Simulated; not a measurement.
# Ag: scans of the energy surface, part 2 of 3

This session takes Ag and sets out to disturb the structure and relax it again.

DFT PBE, scalar-relativistic, plane waves, PAW.

## Step 6: Changing settings: scf.algorithm density_mixing, preconditioner kerker_dos, eigensolver.kind davidson

Input file input.yaml:

```yaml
crystal:
  lattice:
    - [0.0001978583, 2.0742296471, 2.0741170462]
    - [2.0740086599, 7.7236e-06, 2.0743149204]
    - [2.0738596485, 2.0742736618, 0.0001632918]
  atoms:
    - { symbol: Ag, position: [0.0, 0.0, 0.0] }
basis:
  ecutwfc: 420
kpoints:
  mp_grid: { grid: [14, 14, 14] }
hamiltonian:
  xc: pbe
scf:
  occupations: { method: gaussian, width: 0.15 }
  algorithm: density_mixing
  mixing: { preconditioner: kerker_dos }
  eigensolver: { kind: davidson }
output:
  forces: true
  eigenvalues: true
  stress: true
```

Started as:

```sh
$ dft run input.yaml --threads 2 --pin off --max-ram 5120MiB --backend cpu --events-out ev --progress --plain --runs-dir out
```

Log, cut to the lines that bear on the results:

```text
Warning: 2 symmetry operations that the atoms keep within the bar at which the run's group was sought (crystal.symmetry.tolerance 1.0e-5, or twice it) were not taken beside the 2 unitary ones that the detection took (of a slab, those that keep its plane). If the more symmetric cell is [...]
Warning: RAYON_NUM_THREADS=2 ignored (pool sized by the plan → 2); use --threads N
[...]
Pseudopotentials: kind: paw
Pseudopotential: Ag, paw, valence charge 19, recommended cutoff 420 eV (normal), Ag.paw
Functional definition: PBE
[...]
Crystal: 1 atoms, lattice volume = 17.844 Å³
[...]
SCF converged after 6 iterations
Free energy (F): -7590.554667 eV
[...]
E sigma→0 (E₀):  -7590.553023 eV
Entropy (-TS):   -0.003288 eV (-3.288 meV/atom)
Fermi energy:    16.290649 eV
[...]
--- Forces (eV/Å), atoms counted from 1 ---
  atom   1  Ag     0.00000000     0.00000000     0.00000000
[...]
--- Stress (GPa, compression-positive) ---
        0.004361      -0.001006      -0.007054
       -0.001006      -0.002742       0.000705
       -0.007054       0.000705      -0.000800
  P = ⅓ Tr σ = 0.0003 GPa (0.003 kbar)
--- Band table (eV; the first three rows and the last of 1376) ---
  k-point 0: bands = ["-75.4927", "-38.8982", "-38.8982", "-38.8982", "8.9019", "11.7291", "11.7292", "11.7305", "12.6871", "12.6881", "32.1461", "35.4647"]
[...]
```

It took 21 s on 2 threads of AMD EPYC (Zen 3), shared host; peak memory 0.51 GiB.

```tsv
run	ending	energy change	pressure (GPa)	gap (eV)	force (eV/Å)	cycles	time
step 5	converged	0	0.0	0.00	0.00	-	2.1 min
variant	converged	0.0 meV/atom	0.0	0.00	0.00	6	21 s
```

The changed solver and mixing doesn't alter the result here (within 0.5 meV/atom).

## Step 7: The disturbance

Cell sheared at random, sigma 0.1. Displacements in the unstrained cell, with the mean shift removed:

```tsv
atom	ux (Å)	uy (Å)	uz (Å)
Ag1	0.000	0.000	0.000
```

Strain (xx, yy, zz, yz, xz, xy; engineering shear): (-0.1060, 0.0190, 0.0869, -0.1871, 0.2150, -0.1570).

## Step 8: The disturbed cell, one point

Input file input.yaml:

```yaml
crystal:
  lattice:
    - [0.0601361088, 1.9191023775, 2.0598624468]
    - [2.076777869, -0.356716697, 2.4767152527]
    - [1.6911398387, 1.9503171531, 0.0289213332]
  atoms:
    - { symbol: Ag, position: [0.0, 0.0, 0.0] }
basis:
  ecutwfc: 420
kpoints:
  mp_grid: { grid: [14, 14, 14] }
hamiltonian:
  xc: pbe
scf:
  occupations: { method: gaussian, width: 0.15 }
output:
  forces: true
  stress: true
  eigenvalues: true
```

Started as:

```sh
$ dft run input.yaml --threads 2 --pin off --max-ram 5120MiB --backend cpu --events-out ev --progress --plain --runs-dir out
```

Log, cut to the lines that bear on the results:

```text
Warning: RAYON_NUM_THREADS=2 ignored (pool sized by the plan → 2); use --threads N
[...]
[... 3 set-up lines as earlier in the session ...]
[...]
Crystal: 1 atoms, lattice volume = 17.218 Å³
Basis set: ecut = 420 eV, 343 PW (Γ), exchange–correlation on 40×48×36 points (8 copies of the dense FFT grid, shifted against one another)
[...]
--- Forces (eV/Å), atoms counted from 1 ---
  atom   1  Ag     0.00000000     0.00000000     0.00000000
[...]
--- Stress (GPa, compression-positive) ---
       17.301598      16.139845     -13.787023
       16.139846      15.061731       5.196404
      -13.787023       5.196404      14.284941
  P = ⅓ Tr σ = 15.5494 GPa (155.494 kbar)
--- Band table (eV; the first three rows and the last of 1376) ---
  k-point 0: bands = ["-74.8956", "-38.2684", "-38.2485", "-38.2251", "9.3344", "11.3691", "11.6536", "13.0013", "13.5743", "14.0603", "28.7512", "35.5616", "35.6190", "38.7701"]
[...]
```

Run time: 12 s. Hardware: 2 threads of AMD EPYC (Zen 3), shared host; peak memory 0.59 GiB.

## Step 9: Changing settings: ecutwfc 400 eV

Changes to input.yaml since step 8:

```diff
@@ -8,3 +8,3 @@
 basis:
-  ecutwfc: 420
+  ecutwfc: "400 eV"
 kpoints:
@@ -17,3 +17,3 @@
   forces: true
+  eigenvalues: true
   stress: true
-  eigenvalues: true
```

Started as:

```sh
$ dft run input.yaml --threads 2 --pin off --max-ram 5120MiB --backend cpu --events-out ev --progress --plain --runs-dir out
```

Log, cut to the lines that bear on the results:

```text
Warning: basis.ecutwfc = 400 eV is below the records' recommended 420 eV, and the density's cutoff is lower with it unless basis.ecutrho_ratio is high enough to keep the records' density cutoff: compare with a run at a higher cutoff
Warning: RAYON_NUM_THREADS=2 ignored (pool sized by the plan → 2); use --threads N
[...]
[... 3 set-up lines as earlier in the session ...]
[...]
Crystal: 1 atoms, lattice volume = 17.218 Å³
[...]
E sigma→0 (E₀):  -7590.211427 eV
Entropy (-TS):   -0.002556 eV (-2.556 meV/atom)
Fermi energy:    17.248077 eV
[...]
--- Forces (eV/Å), atoms counted from 1 ---
  atom   1  Ag     0.00000000     0.00000000     0.00000000
[...]
--- Stress (GPa, compression-positive) ---
       17.308366      16.143095     -13.789826
       16.143095      15.067375       5.197659
      -13.789826       5.197659      14.290706
  P = ⅓ Tr σ = 15.5555 GPa (155.555 kbar)
--- Band table (eV; the first three rows and the last of 1376) ---
  k-point 0: bands = ["-74.8942", "-38.2674", "-38.2477", "-38.2243", "9.3345", "11.3694", "11.6537", "13.0015", "13.5746", "14.0606", "28.7519", "35.5643", "35.6201", "38.7743"]
[...]
```

It took 12 s on 2 threads of AMD EPYC (Zen 3), shared host; peak memory 0.57 GiB.

```tsv
run	ending	energy change	pressure (GPa)	gap (eV)	force (eV/Å)	cycles	time
step 8	converged	0	15.5	0.00	0.00	6	12 s
variant	converged	+0.5 meV/atom	15.6	0.00	0.00	6	12 s
```

Changing the cutoff moves the energy by +0.5 meV/atom. The lower cutoff gives the higher energy: the smaller basis describes the state less well. The log warns that the cutoff is under what these potentials recommend, so the shift is basis error.

(Part 2 of 3 ends here.)
